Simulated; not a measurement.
# Re: stress in a strained cell, part 2 of 2

Aim: deform Re (zz strain of +2 %) and compute stress, forces and field gradients with LAPW, PAW and all-electron datasets made for the crystal.

DFT PBE; a database cell (COD). «Crystal datasets» are all-electron PAW datasets made for this crystal. Earlier steps stand in the parts before.

### Step 5. Datasets made for this crystal

Contents of input.yaml:

```yaml
crystal:
  lattice:
    - [2.6029010724, 0.0, 0.0]
    - [-1.3014505362, 2.2541784522, 0.0]
    - [0.0, 0.0, 4.24524]
  atoms:
    - { symbol: Re, position: [0.3333333333, 0.6666666667, 0.25] }
    - { symbol: Re, position: [0.6666666667, 0.3333333333, 0.75] }
kpoints:
  mp_grid: { grid: [14, 14, 8] }
scf:
  occupations: { method: fermi_dirac, width: 0.05 }
hamiltonian:
  xc: pbe
  pseudopotentials: { kind: all_electron, datasets: crystal }
output:
  forces: true
  stress: true
  eigenvalues: true
  efg: { contact_densities: true }
```

Started as:

```
$ dft run input.yaml --threads 1 --pin off --max-ram 3072MiB --backend cpu --events-out ev --progress --plain --runs-dir out
```

Standard output:

```text
hamiltonian.pseudopotentials.datasets: crystal makes datasets for this crystal and solves the spheres of its atoms anew in each pass: cutoff 300.0 eV, the density's 1200.0 eV; for an error of 0.50 meV an atom under PBE, 1.0 meV for the cell; an energy difference from a run of another recipe may be off by several times the error for the cell, under r2SCAN by more, where some 0.1 meV an atom stays at smaller errors; Re in spheres of 1.296 Å, 15 of its electrons in bands, 14 on its site; only band paths and densities of states list, in semicore columns, the levels of the semicore shells that are solved separately: 4f of Re
band count auto-derived: 21 (N_el = 30.0; filled up to band 15; 19 by the electrons, moments and atoms)
Re: output.efg is read without spin–orbit coupling, which moves field gradients at and beside such atoms by some per cent and up to a factor of two; PAW files take it under magnetization.noncollinear and magnetization.spin_orbit
Engine: dft
Pseudopotentials: kind: all_electron
Pseudopotential: Re, paw, valence charge 29, recommended cutoff 300 eV (normal), Koelling and Harmon's equation, gaussian nucleus
Functional definition: PBE
  parameter kappa = 0.804
  parameter beta = 0.06672455060314922
  exchange = pbe_x(kappa = kappa, mu = beta*pi^2/3)
  correlation = pbe_c(beta = beta)
Crystal: 2 atoms, lattice volume = 24.909 Å³
Basis set: ecut = 300 eV, 311 PW (Γ), exchange–correlation on 30×30×48 points (8 copies of the dense FFT grid, shifted against one another)
Bands: 21, of which v1, the nominal top of the filled ones, is band 15 counted from 1 (14 counted from 0)
Symmetry: 24 space group operations
Space group: P63/mmc (ITA 194), of the structure as read, at distance tolerance 2.9e-5 Å
k-points: 120 of 1568
Non-local potential: Re, projectors of the file, l = 0: 2, l = 1: 2, l = 2: 2
PAW form: soft (Blöchl's): semilocal exchange-correlation on the pseudo side does not see the compensation charge
PAW one-centre angular grid: Re, 590 points (default); XC on its mesh's 1801 points in the sphere
Initial density: superposition of atomic densities (neutral atoms: chi_scale 0, normalization atom)
Initial wavefunctions: pseudopotential atomic-orbital guess
Functional: x = pbe(κ = 0.804, μ = 0.2195149727645171), c = pbe(β = 0.06672455060314922)
iter 1 solved again at ethr=9.20e-3 eV; its pass at ethr=1.00e-1 eV (dr2=2.76e0 eV) is discarded
SCF iter   1: F=—  HF=-908305.595453 eV  |F-HF|=—  |Δ(HF+E_count)|=         —  Δρ=1.12e-1  dr2=2.85e0  ethr=9.20e-3  ⟨swp⟩=2.4  Hψ=12932  notcnv=0
preconditioner: auto → none  [metal: Δε(μ)=0.033 eV  Ē_g=10.116 eV  σ=0.050 eV  W_gap=0.16  n_scr=8 (ndim 8)  ℏωp=27.8 eV  f_vac=0.000  D(μ)=1.06/eV (n_scr^D=2)  sad-step TF]
SCF iter   2: F=—  HF=-908305.020642 eV  |F-HF|=—  |Δ(HF+E_count)|=   5.75e-1  Δρ=7.04e-2  dr2=1.13e0  ethr=9.20e-3  ⟨swp⟩=2.0  Hψ=5040  notcnv=0
iter 3 solved again at ethr=1.91e-4 eV; its pass at ethr=3.75e-3 eV (dr2=5.72e-2 eV) is discarded
SCF iter   3: F=—  HF=-908304.595847 eV  |F-HF|=—  |Δ(HF+E_count)|=   4.25e-1  Δρ=1.69e-2  dr2=5.79e-2  ethr=1.91e-4  ⟨swp⟩=2.0  Hψ=12346  notcnv=0  defer=3
SCF iter   4: F=—  HF=-908304.612623 eV  |F-HF|=—  |Δ(HF+E_count)|=   1.68e-2  Δρ=3.92e-3  dr2=2.94e-3  ethr=1.91e-4  ⟨swp⟩=2.0  Hψ=5042  notcnv=0  defer=1
SCF iter   5: F=—  HF=-908304.614186 eV  |F-HF|=—  |Δ(HF+E_count)|=   1.56e-3  Δρ=1.06e-3  dr2=2.33e-4  ethr=9.82e-6  ⟨swp⟩=2.0  Hψ=4375  notcnv=0
SCF iter   6: F=—  HF=-908304.615243 eV  |F-HF|=—  |Δ(HF+E_count)|=   1.06e-3  Δρ=2.07e-4  dr2=2.37e-6  ethr=7.76e-7  ⟨swp⟩=3.0  Hψ=6829  notcnv=0
SCF iter   7: F=—  HF=-908304.615242 eV  |F-HF|=—  |Δ(HF+E_count)|=   9.69e-7  Δρ=4.41e-5  dr2=6.24e-8  ethr=7.89e-9  ⟨swp⟩=3.0  Hψ=5812  notcnv=0
SCF iter   8: F=-908304.615242 eV  HF=-908304.615242 eV  |F-HF|=8.15e-10  |Δ(HF+E_count)|=   8.43e-8  Δρ=2.30e-6  dr2=6.92e-10  ethr=2.08e-10  ⟨swp⟩=3.0  Hψ=5014  notcnv=0
SCF 1 converged in 8 iterations: F = -908304.615250 eV  dr2 = 6.92e-10
  Residual-converged pass: ⟨swp⟩=2.7  Hψ=4143  notcnv=0  max |occ|·‖R‖ = 5.3e-6 eV (tolerance 5.3e-6 eV)  dr2=6.41e-10  dr2_onsite=5.72e-10  max |Δocc| = 4.3e-11
SCF converged after 8 iterations
Free energy (F): -908304.615250 eV
Harris-Foulkes:  -908304.615250 eV  (|F-HF|=8.15e-10)
Internal energy: -908304.605152 eV  (E = F + TS)
E sigma→0 (E₀):  -908304.610201 eV
Entropy (-TS):   -0.010098 eV (-5.049 meV/atom)
Past the cutoff: the bands carry plane waves up to 1.75 times it, of which those up to 1.5 times it add -0.000314 eV an atom, each by itself; the spheres take 0.000255 eV an atom off the energy for waves past 1.75 times it
By the cutoff:   a pressure is off by up to 0.009 GPa (1.2 times the spheres' own share and the shells' term, over an atom's volume, and 0.004 GPa: a bound that held against runs at twice the plane waves)
Past the cutoffs: a stress includes 0.0034 GPa for waves and charges beyond them, in addition to the slope of what the spheres take
In the spheres:  the bands' charges fall short by 6.3e-7 e at most (sound up to 1e-3), those of shells solved beside the bands by 2.4e-6 e (sound up to 5e-4)
Fermi energy:    37.058916 eV
--- Per-component energies (eV) ---
  The terms above E_closure are by the made datasets' own strengths, without shells solved beside the bands.
--- Forces (eV/Å), atoms counted from 1 ---
  atom   1  Re     0.00000000     0.00000000     0.00000000
  atom   2  Re     0.00000000    -0.00000000    -0.00000000
  max |Σ_I F_I| component: 0.00e0 eV/Å
--- Stress (GPa, compression-positive) ---
      101.310505      -0.000000      -0.000000
        0.000000     101.310505       0.000000
       -0.000000       0.000000      94.046731
  P = ⅓ Tr σ = 98.8892 GPa (988.892 kbar)
  It holds what live shells' own plane waves past their cutoff add
--- PAW observables at the nuclei: V_zz in 10²¹ V/m², potentials from the cell's mean, atoms counted from 1 ---
  atom   1  Re V_zz =    -5.619034   η = 0.0000   by run symmetry: allowed
            electrostatic potential = -15150.763104 V   contact ρ = 9538709.836472 e/Å³
  atom   2  Re V_zz =    -5.619034   η = 0.0000   by run symmetry: allowed
            electrostatic potential = -15150.763104 V   contact ρ = 9538709.836472 e/Å³
--- Band table (eV; the first three rows and the last of 120) ---
  k-point 0: bands = ["-42.6939", "-42.4467", "-5.7471", "-3.9096", "-3.9096", "-3.6340", "-3.6282", "-3.6282", "26.1472", "29.1581", "34.8523", "34.9957", "34.9957", "36.0459", "36.0459", "37.3427", "37.3427", "38.1217", "41.2313"]
  k-point 1: bands = ["-42.6846", "-42.4562", "-5.6738", "-3.8990", "-3.8990", "-3.7231", "-3.6390", "-3.6390", "26.3754", "29.2010", "34.7218", "34.8989", "34.8989", "35.9038", "35.9038", "37.5258", "37.6541", "37.6541", "41.2712"]
  k-point 2: bands = ["-42.6582", "-42.4834", "-5.4627", "-3.9723", "-3.8690", "-3.8690", "-3.6700", "-3.6700", "27.0141", "29.2794", "34.4001", "34.7546", "34.7546", "35.5611", "35.5611", "36.1943", "38.4133", "38.4133", "41.2570"]
  k-point 119: bands = ["-42.3887", "-42.3887", "-5.3455", "-5.3455", "-4.8541", "-4.8541", "-4.0132", "-4.0132", "31.2855", "31.2855", "32.6408", "32.6408", "34.6121", "34.6121", "37.0802", "37.0802", "41.3579", "41.3579", "48.2914"]
```

It took 26 s on 1 thread of Intel Xeon Platinum 8488C (Sapphire Rapids), shared host; peak memory 0.91 GiB.

Result: pressure 98.89 GPa; no gap; Vzz Re1 -5.62 (η = 0.00) (10²¹ V/m²).

### Step 6. Side by side

Stress (GPa, compression positive):

| method | xx | yy | zz | yz | xz | xy |
| --- | --- | --- | --- | --- | --- | --- |
| LAPW | 101.31 | 101.31 | 94.04 | 0.00 | 0.00 | 0.00 |
| PAW | 101.57 | 101.57 | 94.31 | 0.00 | 0.00 | 0.00 |
| crystal datasets | 101.31 | 101.31 | 94.05 | 0.00 | 0.00 | 0.00 |

```
          method  pressure (GPa)  Vzz Re1 (10²¹ V/m²)  SCF cycles, all passes
            LAPW           98.89                    –                       8
             PAW           99.15                -5.76                       6
crystal datasets           98.89                -5.62                       8
```

### Step 7. Results

The summary covers parts 1 to 2.

```
                                 quantity                                              value
                                 pressure  LAPW 98.89, PAW 99.15, crystal datasets 98.89 GPa
largest shear or deviatoric stress (LAPW)                                           4.84 GPa
```

**Reading.** The largest part of the stress beyond the pressure is 4.84 GPa in size, in the zz component; the atoms are carried along and not relaxed. No run of the undeformed cell stands beside it, so the pressure holds what the given cell had before the change. PAW: stress within 0.26 GPa of LAPW. Crystal datasets: stress within 0.01 GPa of LAPW. Spin-orbit coupling is left out, though the cell holds Re; in elements this heavy it can shift bands and gaps by tenths of an eV.
